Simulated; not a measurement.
**AlGa3N4: a Ga vacancy**

Aim: put a Ga vacancy into a supercell of AlGa3N4 (P-43m host), relax it, and see where its spin, its levels and any extra charge sit.

Computed with an electronic-structure code (DFT PBE, scalar-relativistic, plane waves, PAW, unless a step's input says otherwise).

### Step 1. The starting structure

It takes space group P-43m (No. 215, cubic). The conventional cell has a = 4.472 Å, b = 4.472 Å, c = 4.472 Å, α = 90.00°, β = 90.00°, γ = 90.00°. Al (site symmetry -43m) is surrounded by 4 N at 1.89 Å. Ga (site symmetry -42m) is surrounded by 4 N at 1.95 Å. Around N (site symmetry 3m) lie 1 Al at 1.89 Å and 3 Ga at 1.95 Å.

Structure file:

```xyz
64
Lattice="8.9434 0.0000 0.0000 0.0000 8.9434 0.0000 0.0000 0.0000 8.9434" Properties=species:S:1:pos:R:3 pbc="T T T"
Al    0.0000    0.0000    0.0000
Al    0.0000    0.0000    4.4717
Al    0.0000    4.4717    0.0000
Al    0.0000    4.4717    4.4717
Al    4.4717    0.0000    0.0000
Al    4.4717    0.0000    4.4717
Al    4.4717    4.4717    0.0000
Al    4.4717    4.4717    4.4717
Ga    2.2358    2.2358    0.0000
Ga    2.2358    2.2358    4.4717
Ga    2.2358    6.7075    0.0000
Ga    2.2358    6.7075    4.4717
Ga    6.7075    2.2358    0.0000
Ga    6.7075    2.2358    4.4717
Ga    6.7075    6.7075    0.0000
Ga    6.7075    6.7075    4.4717
Ga    2.2358    0.0000    2.2358
Ga    2.2358    0.0000    6.7075
Ga    2.2358    4.4717    2.2358
Ga    2.2358    4.4717    6.7075
Ga    6.7075    0.0000    2.2358
Ga    6.7075    0.0000    6.7075
Ga    6.7075    4.4717    2.2358
Ga    6.7075    4.4717    6.7075
Ga    0.0000    2.2358    2.2358
Ga    0.0000    2.2358    6.7075
Ga    0.0000    6.7075    2.2358
Ga    0.0000    6.7075    6.7075
Ga    4.4717    2.2358    2.2358
Ga    4.4717    2.2358    6.7075
Ga    4.4717    6.7075    2.2358
Ga    4.4717    6.7075    6.7075
N     3.3793    3.3793    1.0924
N     3.3793    3.3793    5.5641
N     3.3793    7.8510    1.0924
N     3.3793    7.8510    5.5641
N     7.8510    3.3793    1.0924
N     7.8510    3.3793    5.5641
N     7.8510    7.8510    1.0924
N     7.8510    7.8510    5.5641
N     3.3793    1.0924    3.3793
N     3.3793    1.0924    7.8510
N     3.3793    5.5641    3.3793
N     3.3793    5.5641    7.8510
N     7.8510    1.0924    3.3793
N     7.8510    1.0924    7.8510
N     7.8510    5.5641    3.3793
N     7.8510    5.5641    7.8510
N     1.0924    3.3793    3.3793
N     1.0924    3.3793    7.8510
N     1.0924    7.8510    3.3793
N     1.0924    7.8510    7.8510
N     5.5641    3.3793    3.3793
N     5.5641    3.3793    7.8510
N     5.5641    7.8510    3.3793
N     5.5641    7.8510    7.8510
N     1.0924    1.0924    1.0924
N     1.0924    1.0924    5.5641
N     1.0924    5.5641    1.0924
N     1.0924    5.5641    5.5641
N     5.5641    1.0924    1.0924
N     5.5641    1.0924    5.5641
N     5.5641    5.5641    1.0924
N     5.5641    5.5641    5.5641
```

The runs take a perfect supercell of 64 atoms; the defect goes to fractional position (0.250, 0.250, 0.000).

### Step 2. The perfect supercell

The input, input.yaml:

```yaml
crystal:
  lattice:
    - [8.943371, 0.0, 0.0]
    - [0.0, 8.943371, 0.0]
    - [0.0, 0.0, 8.943371]
  atoms:
    - { symbol: Al, position: [0.0, 0.0, 0.0] }
    - { symbol: Al, position: [0.0, 0.0, 0.5] }
    - { symbol: Al, position: [0.0, 0.5, 0.0] }
    - { symbol: Al, position: [0.0, 0.5, 0.5] }
    - { symbol: Al, position: [0.5, 0.0, 0.0] }
    - { symbol: Al, position: [0.5, 0.0, 0.5] }
    - { symbol: Al, position: [0.5, 0.5, 0.0] }
    - { symbol: Al, position: [0.5, 0.5, 0.5] }
    - { symbol: Ga, position: [0.25, 0.25, 0.0] }
    - { symbol: Ga, position: [0.25, 0.25, 0.5] }
    - { symbol: Ga, position: [0.25, 0.75, 0.0] }
    - { symbol: Ga, position: [0.25, 0.75, 0.5] }
    - { symbol: Ga, position: [0.75, 0.25, 0.0] }
    - { symbol: Ga, position: [0.75, 0.25, 0.5] }
    - { symbol: Ga, position: [0.75, 0.75, 0.0] }
    - { symbol: Ga, position: [0.75, 0.75, 0.5] }
    - { symbol: Ga, position: [0.25, 0.0, 0.25] }
    - { symbol: Ga, position: [0.25, 0.0, 0.75] }
    - { symbol: Ga, position: [0.25, 0.5, 0.25] }
    - { symbol: Ga, position: [0.25, 0.5, 0.75] }
    - { symbol: Ga, position: [0.75, 0.0, 0.25] }
    - { symbol: Ga, position: [0.75, 0.0, 0.75] }
    - { symbol: Ga, position: [0.75, 0.5, 0.25] }
    - { symbol: Ga, position: [0.75, 0.5, 0.75] }
    - { symbol: Ga, position: [0.0, 0.25, 0.25] }
    - { symbol: Ga, position: [0.0, 0.25, 0.75] }
    - { symbol: Ga, position: [0.0, 0.75, 0.25] }
    - { symbol: Ga, position: [0.0, 0.75, 0.75] }
    - { symbol: Ga, position: [0.5, 0.25, 0.25] }
    - { symbol: Ga, position: [0.5, 0.25, 0.75] }
    - { symbol: Ga, position: [0.5, 0.75, 0.25] }
    - { symbol: Ga, position: [0.5, 0.75, 0.75] }
    - { symbol: "N", position: [0.377857, 0.377857, 0.122143] }
    - { symbol: "N", position: [0.377857, 0.377857, 0.622143] }
    - { symbol: "N", position: [0.377857, 0.877857, 0.122143] }
    - { symbol: "N", position: [0.377857, 0.877857, 0.622143] }
    - { symbol: "N", position: [0.877857, 0.377857, 0.122143] }
    - { symbol: "N", position: [0.877857, 0.377857, 0.622143] }
    - { symbol: "N", position: [0.877857, 0.877857, 0.122143] }
    - { symbol: "N", position: [0.877857, 0.877857, 0.622143] }
    - { symbol: "N", position: [0.377857, 0.122143, 0.377857] }
    - { symbol: "N", position: [0.377857, 0.122143, 0.877857] }
    - { symbol: "N", position: [0.377857, 0.622143, 0.377857] }
    - { symbol: "N", position: [0.377857, 0.622143, 0.877857] }
    - { symbol: "N", position: [0.877857, 0.122143, 0.377857] }
    - { symbol: "N", position: [0.877857, 0.122143, 0.877857] }
    - { symbol: "N", position: [0.877857, 0.622143, 0.377857] }
    - { symbol: "N", position: [0.877857, 0.622143, 0.877857] }
    - { symbol: "N", position: [0.122143, 0.377857, 0.377857] }
    - { symbol: "N", position: [0.122143, 0.377857, 0.877857] }
    - { symbol: "N", position: [0.122143, 0.877857, 0.377857] }
    - { symbol: "N", position: [0.122143, 0.877857, 0.877857] }
    - { symbol: "N", position: [0.622143, 0.377857, 0.377857] }
    - { symbol: "N", position: [0.622143, 0.377857, 0.877857] }
    - { symbol: "N", position: [0.622143, 0.877857, 0.377857] }
    - { symbol: "N", position: [0.622143, 0.877857, 0.877857] }
    - { symbol: "N", position: [0.122143, 0.122143, 0.122143] }
    - { symbol: "N", position: [0.122143, 0.122143, 0.622143] }
    - { symbol: "N", position: [0.122143, 0.622143, 0.122143] }
    - { symbol: "N", position: [0.122143, 0.622143, 0.622143] }
    - { symbol: "N", position: [0.622143, 0.122143, 0.122143] }
    - { symbol: "N", position: [0.622143, 0.122143, 0.622143] }
    - { symbol: "N", position: [0.622143, 0.622143, 0.122143] }
    - { symbol: "N", position: [0.622143, 0.622143, 0.622143] }
basis:
  ecutwfc: 420
  fft_grid_basis: typed
kpoints:
  mp_grid: { grid: [2, 2, 2] }
hamiltonian:
  xc: pbe
  pseudopotentials: { kind: paw }
scf:
  occupations: { method: gaussian, width: 0.05 }
output:
  forces: true
  stress: false
  eigenvalues: true
  bader: false
  write_density: true
  volumetric_format: npy
```

Command:

```
dft run input.yaml --threads 8 --pin off --max-ram 16384MiB --backend cpu --events-out ev --progress --plain --runs-dir out
```

The log of the run, shortened:

```text
Warning: RAYON_NUM_THREADS=8 ignored (pool sized by the plan → 8); use --threads N
[...]
Pseudopotentials: kind: paw
Pseudopotential: Al, paw, valence charge 3, recommended cutoff 420 eV (normal), Al.paw
Pseudopotential: Ga, paw, valence charge 13, recommended cutoff 420 eV (normal), Ga.paw
Pseudopotential: N, paw, valence charge 5, recommended cutoff 420 eV (normal), N.paw
Functional definition: PBE
[...]
Crystal: 64 atoms, lattice volume = 715.326 Å³
Basis set: ecut = 420 eV, 13949 PW (Γ), exchange–correlation on 120×120×120 points (8 copies of the dense FFT grid, shifted against one another)
Bands: 312, of which v1, the nominal top of the filled ones, is band 248 counted from 1 (247 counted from 0)
[...]
SCF iter   7: F=-107423.048951 eV  HF=-107423.048951 eV  |F-HF|=3.48e-9  |Δ(HF+E_count)|=   1.63e-7  Δρ=9.24e-7  dr2=8.01e-9  ethr=2.02e-11  ⟨swp⟩=9.8  Hψ=4410  notcnv=0
[...]
SCF converged after 7 iterations
Free energy (F): -107423.048951 eV
[...]
E sigma→0 (E₀):  -107423.048951 eV
Fermi energy:    10.156448 eV
[...]
--- Forces (eV/Å), atoms counted from 1 ---
  atom   1  Al     0.00000000     0.00000000    -0.00000000
  atom   2  Al     0.00000000     0.00000000     0.00000000
  atom   3  Al     0.00000000    -0.00000000     0.00000000
  atom   4  Al     0.00000000    -0.00000000     0.00000000
  atom   5  Al    -0.00000000     0.00000000    -0.00000000
  atom   6  Al     0.00000000     0.00000000    -0.00000000
  atom   7  Al     0.00000000    -0.00000000    -0.00000000
  atom   8  Al     0.00000000    -0.00000000     0.00000000
[...]
--- Band table (eV) ---
[...]
```

Run time: 8 s. Hardware: 8 threads of Arm Neoverse V2, shared host; peak memory 4.2 GiB.

### Step 3. Relaxing the defect cell

Atoms within 3.2 Å of the site are nudged at random by about 0.03 Å, and the nearest get small starting moments, so that symmetry and spin can break.

The input, input.yaml:

```yaml
crystal:
  lattice:
    - [8.943371, 0.0, 0.0]
    - [0.0, 8.943371, 0.0]
    - [0.0, 0.0, 8.943371]
  atoms:
    - { symbol: Al, position: [-0.0007832002, 0.0025515264, -0.005352061] }
    - { symbol: Al, position: [0.0, 0.0, 0.5] }
    - { symbol: Al, position: [0.003761093, 0.503053851, -0.0023084739] }
    - { symbol: Al, position: [0.0, 0.5, 0.5] }
    - { symbol: Al, position: [0.4977273158, 0.0036557567, -0.0010583522] }
    - { symbol: Al, position: [0.5, 0.0, 0.5] }
    - { symbol: Al, position: [0.4980121181, 0.4963962855, -6.43703e-05] }
    - { symbol: Al, position: [0.5, 0.5, 0.5] }
    - { symbol: Ga, position: [0.25, 0.25, 0.5] }
    - { symbol: Ga, position: [0.25, 0.75, 0.0] }
    - { symbol: Ga, position: [0.25, 0.75, 0.5] }
    - { symbol: Ga, position: [0.75, 0.25, 0.0] }
    - { symbol: Ga, position: [0.75, 0.25, 0.5] }
    - { symbol: Ga, position: [0.75, 0.75, 0.0] }
    - { symbol: Ga, position: [0.75, 0.75, 0.5] }
    - { symbol: Ga, position: [0.2505171763, 0.0071483778, 0.2530447258] }
    - { symbol: Ga, position: [0.2521455412, 0.0053288617, 0.7539238006] }
    - { symbol: Ga, position: [0.2471705656, 0.4978255972, 0.2495480493] }
    - { symbol: Ga, position: [0.248646569, 0.4947293347, 0.7490106376] }
    - { symbol: Ga, position: [0.75, 0.0, 0.25] }
    - { symbol: Ga, position: [0.75, 0.0, 0.75] }
    - { symbol: Ga, position: [0.75, 0.5, 0.25] }
    - { symbol: Ga, position: [0.75, 0.5, 0.75] }
    - { symbol: Ga, position: [0.0077517794, 0.2542784799, 0.2502350945] }
    - { symbol: Ga, position: [0.0001510201, 0.246776376, 0.7526517705] }
    - { symbol: Ga, position: [0.0, 0.75, 0.25] }
    - { symbol: Ga, position: [0.0, 0.75, 0.75] }
    - { symbol: Ga, position: [0.4989411536, 0.2520106832, 0.2480752724] }
    - { symbol: Ga, position: [0.4987515653, 0.246487599, 0.7441757528] }
    - { symbol: Ga, position: [0.5, 0.75, 0.25] }
    - { symbol: Ga, position: [0.5, 0.75, 0.75] }
    - { symbol: "N", position: [0.3804060401, 0.3799720691, 0.1176886766], spin: 0.5 }
    - { symbol: "N", position: [0.377857, 0.377857, 0.622143] }
    - { symbol: "N", position: [0.377857, 0.877857, 0.122143] }
    - { symbol: "N", position: [0.377857, 0.877857, 0.622143] }
    - { symbol: "N", position: [0.877857, 0.377857, 0.122143] }
    - { symbol: "N", position: [0.877857, 0.377857, 0.622143] }
    - { symbol: "N", position: [0.877857, 0.877857, 0.122143] }
    - { symbol: "N", position: [0.877857, 0.877857, 0.622143] }
    - { symbol: "N", position: [0.377857, 0.122143, 0.377857] }
    - { symbol: "N", position: [0.3777076128, 0.1270672318, 0.8780553413], spin: 0.5 }
    - { symbol: "N", position: [0.377857, 0.622143, 0.377857] }
    - { symbol: "N", position: [0.377857, 0.622143, 0.877857] }
    - { symbol: "N", position: [0.877857, 0.122143, 0.377857] }
    - { symbol: "N", position: [0.877857, 0.122143, 0.877857] }
    - { symbol: "N", position: [0.877857, 0.622143, 0.377857] }
    - { symbol: "N", position: [0.877857, 0.622143, 0.877857] }
    - { symbol: "N", position: [0.122143, 0.377857, 0.377857] }
    - { symbol: "N", position: [0.1250056526, 0.3826470986, 0.8794256562], spin: 0.5 }
    - { symbol: "N", position: [0.122143, 0.877857, 0.377857] }
    - { symbol: "N", position: [0.122143, 0.877857, 0.877857] }
    - { symbol: "N", position: [0.622143, 0.377857, 0.377857] }
    - { symbol: "N", position: [0.622143, 0.377857, 0.877857] }
    - { symbol: "N", position: [0.622143, 0.877857, 0.377857] }
    - { symbol: "N", position: [0.622143, 0.877857, 0.877857] }
    - { symbol: "N", position: [0.1266524251, 0.120966096, 0.1207004975], spin: 0.5 }
    - { symbol: "N", position: [0.122143, 0.122143, 0.622143] }
    - { symbol: "N", position: [0.122143, 0.622143, 0.122143] }
    - { symbol: "N", position: [0.122143, 0.622143, 0.622143] }
    - { symbol: "N", position: [0.622143, 0.122143, 0.122143] }
    - { symbol: "N", position: [0.622143, 0.122143, 0.622143] }
    - { symbol: "N", position: [0.622143, 0.622143, 0.122143] }
    - { symbol: "N", position: [0.622143, 0.622143, 0.622143] }
magnetization:
  spin_polarized: true
basis:
  ecutwfc: 420
  fft_grid_basis: typed
kpoints:
  mp_grid: { grid: [2, 2, 2] }
hamiltonian:
  xc: pbe
  pseudopotentials: { kind: paw }
scf:
  occupations: { method: gaussian, width: 0.05 }
output:
  forces: true
  stress: false
  eigenvalues: false
  bader: false
  write_density: false
  volumetric_format: npy
  populations: true
relax:
  adjacent_minimum: "off"
  max_steps: 30
  f_tol: 0.05
```

Command:

```
dft run input.yaml --threads 8 --pin off --max-ram 16384MiB --backend cpu --events-out ev --progress --plain --runs-dir out
```

The log of the run:

```text
settings of this run that can trade accuracy for cost: output.eigenvalues: false. Do not mix this run's numbers with those of runs without the same settings; the input reference describes each key
Warning: RAYON_NUM_THREADS=8 ignored (pool sized by the plan → 8); use --threads N
Engine: dft, aarch64-unknown-linux-gnu
Pseudopotentials: kind: paw
Pseudopotential: Al, paw, valence charge 3, recommended cutoff 420 eV (normal), Al.paw
Pseudopotential: Ga, paw, valence charge 13, recommended cutoff 420 eV (normal), Ga.paw
Pseudopotential: N, paw, valence charge 5, recommended cutoff 420 eV (normal), N.paw
Functional definition: PBE
  parameter kappa = 0.804
  parameter beta = 0.06672455060314922
  exchange = pbe_x(kappa = kappa, mu = beta*pi^2/3)
  correlation = pbe_c(beta = beta)
Crystal: 63 atoms, lattice volume = 715.326 Å³
Basis set: ecut = 420 eV, 13949 PW (Γ), exchange–correlation on 120×120×120 points (8 copies of the dense FFT grid, shifted against one another)
Bands: 306, of which v1, the nominal top of the filled ones, is band 242 counted from 1 (241 counted from 0)
Symmetry: 1 space group operations
Space group: P1 (ITA 1), of the structure as read, at distance tolerance 8.9e-5 Å
Magnetic group: BNS 1.1 (UNI 1), of the structure as read, at distance tolerance 8.9e-5 Å
k-points: 8
Non-local potential: Al, projectors of the file, l = 0: 2, l = 1: 2, l = 2: 1
Non-local potential: Ga, projectors of the file, l = 0: 2, l = 1: 2, l = 2: 3, l = 3: 1
Non-local potential: N, projectors of the file, l = 0: 2, l = 1: 2, l = 2: 1
PAW form: soft (Blöchl's): semilocal exchange-correlation on the pseudo side does not see the compensation charge
PAW one-centre angular grid: Al, 110 points (default); XC on 64 Gauss nodes
PAW one-centre angular grid: Ga, 590 points (default); XC on 64 Gauss nodes
PAW one-centre angular grid: N, 110 points (default); XC on 64 Gauss nodes
Initial density: superposition of atomic densities (chi_scale 0.1, normalization cell, long waves kept (reshape's long-wave potential 0.25 eV rms))
Starting moments: Σ|m| = 2 μB on 4 of 63 sites
Initial wavefunctions: pseudopotential atomic-orbital guess
Functional: x = pbe(κ = 0.804, μ = 0.2195149727645171), c = pbe(β = 0.06672455060314922)
SCF iter   1: F=—  HF=-103656.904816 eV  |F-HF|=—  |Δ(HF+E_count)|=         —  Δρ=5.76e-2 (↑5.64e-2 ↓5.76e-2)  dr2=8.98e1  dr2_m=7.25e-1  M=2.996 μB ∫|m|=3.141 μB  β_m=1.00  ethr=3.10e-3  ⟨swp⟩=5.6  Hψ=17509  notcnv=0  defer=202
preconditioner: auto → Resta (q_TF=auto, 2.555 Å⁻¹)  ε∞=4.4  [insulator: Δε(μ)=0.157 eV  Ē_g=16.595 eV  σ=0.050 eV  W_gap=0.97  n_scr=202 (ndim 8)  ℏωp=30.5 eV  f_vac=0.000  D(μ)=0.30/eV (n_scr^D=0)  ε∞_Penn≈4.4]
spin=Collinear: Resta preconditioning applied to the charge; magnetization (m = ρ↑ − ρ↓) channel mixes plain (no charge-response kernel on spin).
SCF iter   2: F=—  HF=-103638.897359 eV  |F-HF|=—  |Δ(HF+E_count)|=    1.80e1  Δρ=3.14e-2 (↑3.13e-2 ↓3.14e-2)  dr2=2.59e1  dr2_m=1.24e-2  M=3.000 μB ∫|m|=3.225 μB  β_m=1.00  ethr=3.10e-3  ⟨swp⟩=2.2  Hψ=7395  notcnv=0  defer=935
SCF iter   3: F=—  HF=-103632.663322 eV  |F-HF|=—  |Δ(HF+E_count)|=    6.23e0  Δρ=1.48e-2 (↑1.48e-2 ↓1.48e-2)  dr2=3.38e0  dr2_m=5.12e-3  M=3.000 μB ∫|m|=3.256 μB  β_m=0.30  ethr=3.10e-3  ⟨swp⟩=2.2  Hψ=7482  notcnv=0  defer=935
SCF iter   4: F=—  HF=-103632.147095 eV  |F-HF|=—  |Δ(HF+E_count)|=   5.16e-1  Δρ=3.29e-3 (↑3.29e-3 ↓3.09e-3)  dr2=2.43e-1  dr2_m=3.22e-3  M=3.000 μB ∫|m|=3.251 μB  β_m=0.30  ethr=6.99e-4  ⟨swp⟩=2.2  Hψ=6105  notcnv=0  defer=932
SCF iter   5: F=—  HF=-103632.194141 eV  |F-HF|=—  |Δ(HF+E_count)|=   4.70e-2  Δρ=2.37e-3 (↑2.23e-3 ↓2.37e-3)  dr2=6.87e-2  dr2_m=2.90e-3  M=3.000 μB ∫|m|=3.252 μB  β_m=0.30  ethr=5.03e-5  ⟨swp⟩=2.0  Hψ=6068  notcnv=0  defer=932
SCF iter   6: F=—  HF=-103632.237304 eV  |F-HF|=—  |Δ(HF+E_count)|=   4.32e-2  Δρ=1.51e-3 (↑1.33e-3 ↓1.51e-3)  dr2=2.27e-2  dr2_m=2.02e-3  M=3.000 μB ∫|m|=3.254 μB  β_m=0.30  ethr=1.42e-5  ⟨swp⟩=2.0  Hψ=7130  notcnv=0  defer=932
[... 145 lines left out ...]
    - { symbol: N, position: [0.37852341365421216, 0.12236827908171564, 0.378393740391125] }
    - { symbol: N, position: [0.38744041709332466, 0.11304157099446863, 0.8685293957246402] }
    - { symbol: N, position: [0.37773523166860046, 0.6224862935285668, 0.37786734314873727] }
    - { symbol: N, position: [0.3783670544746726, 0.623125460906395, 0.8769354711477159] }
    - { symbol: N, position: [0.8780400260311023, 0.12284845290803019, 0.377925502509272] }
    - { symbol: N, position: [0.8772427994056595, 0.122178975934311, 0.8770275474136098] }
    - { symbol: N, position: [0.8779977455780834, 0.6225444781916685, 0.377860583088498] }
    - { symbol: N, position: [0.8777454603677683, 0.6227842573286281, 0.8777988970827983] }
    - { symbol: N, position: [0.12220777991013515, 0.3786149582411828, 0.3783630638931813] }
    - { symbol: N, position: [0.11215668141465614, 0.3883349027658583, 0.867677248687963] }
    - { symbol: N, position: [0.12258850546588416, 0.8781701054101698, 0.3779073971200422] }
    - { symbol: N, position: [0.12214021823447162, 0.8773586117925504, 0.8769548661723942] }
    - { symbol: N, position: [0.6223605781938475, 0.37786090033490033, 0.3780426944653895] }
    - { symbol: N, position: [0.623278460809491, 0.3781128872484702, 0.8768733332427378] }
    - { symbol: N, position: [0.62228459789413, 0.8780948636302891, 0.3778492931941465] }
    - { symbol: N, position: [0.6225959400665412, 0.877960025682343, 0.8779676702365454] }
    - { symbol: N, position: [0.11190850735758219, 0.11217351090744467, 0.13189450418952262] }
    - { symbol: N, position: [0.1219608371124994, 0.12220096478335019, 0.6212897400635548] }
    - { symbol: N, position: [0.12219090278945198, 0.6234820146637506, 0.1225030889620192] }
    - { symbol: N, position: [0.12257830724472617, 0.6224932685909761, 0.6215997254565099] }
    - { symbol: N, position: [0.6232897411875071, 0.12218318317878263, 0.12247775742822337] }
    - { symbol: N, position: [0.6225502553003137, 0.12259290757947909, 0.6216980265464589] }
    - { symbol: N, position: [0.6225840462093105, 0.6225106531221717, 0.12173525671597468] }
    - { symbol: N, position: [0.6223147256179903, 0.6223648701262261, 0.6219737325969613] }
--- Löwdin populations: 63 sites ---
  site symbol       q [e]    m [muB]
     0     Al      1.8814    -0.0106
     1     Al      1.8841    -0.0024
     2     Al      1.8817    -0.0105
     3     Al      1.8840    -0.0024
     4     Al      1.8821    -0.0102
     5     Al      1.8842    -0.0024
     6     Al      1.8819    -0.0105
     7     Al      1.8837    -0.0024
     8     Ga     12.2432     0.0005
     9     Ga     12.2424     0.0002
    10     Ga     12.2545     0.0038
    11     Ga     12.2424     0.0002
    12     Ga     12.2541     0.0038
    13     Ga     12.2556     0.0113
    14     Ga     12.2547    -0.0009
    15     Ga     12.2450    -0.0152
    16     Ga     12.2456    -0.0147
    17     Ga     12.2451    -0.0149
    18     Ga     12.2451    -0.0152
    19     Ga     12.2515    -0.0027
    20     Ga     12.2515    -0.0026
    21     Ga     12.2517    -0.0026
    22     Ga     12.2512    -0.0027
    23     Ga     12.2450    -0.0152
    24     Ga     12.2449    -0.0151
    25     Ga     12.2514    -0.0027
    26     Ga     12.2516    -0.0027
    27     Ga     12.2453    -0.0149
    28     Ga     12.2455    -0.0147
    29     Ga     12.2515    -0.0027
    30     Ga     12.2517    -0.0026
    31      N      5.6471     0.6401
    32      N      5.8005     0.0014
    33      N      5.8022    -0.0003
    34      N      5.7915     0.0485
    35      N      5.8021    -0.0002
    36      N      5.7913     0.0493
    37      N      5.7879     0.0434
    38      N      5.7953     0.0087
    39      N      5.8004     0.0014
    40      N      5.6504     0.6298
    41      N      5.7914     0.0490
    42      N      5.8023    -0.0003
    43      N      5.7910     0.0496
    44      N      5.8026    -0.0002
    45      N      5.7953     0.0087
    46      N      5.7883     0.0432
    47      N      5.8003     0.0014
    48      N      5.6456     0.6438
    49      N      5.7913     0.0490
    50      N      5.8025    -0.0003
    51      N      5.7914     0.0486
    52      N      5.8023    -0.0003
    53      N      5.7954     0.0086
    54      N      5.7879     0.0427
    55      N      5.6442     0.6478
    56      N      5.8004     0.0014
    57      N      5.8026    -0.0003
    58      N      5.7914     0.0492
    59      N      5.8021    -0.0003
    60      N      5.7913     0.0485
    61      N      5.7878     0.0429
    62      N      5.7953     0.0087
  spilling = 0.002784 (of n_electrons = 483.000000)
settings of this run that can trade accuracy for cost: output.eigenvalues: false. Do not mix this run's numbers with those of runs without the same settings; the input reference describes each key
```

Wall time 2.3 min (8 threads of Arm Neoverse V2, shared host); peak memory 8.3 GiB.

| step | energy from step 1 (eV) | largest force component (eV/Å) |
| --- | --- | --- |
| 1 | 0.000 | 1.682 |
| 2 | -0.558 | 0.691 |
| 3 | -0.686 | 0.048 |
| 4 | -0.686 | 0.048 |

(Continued in part 2 of 4.)
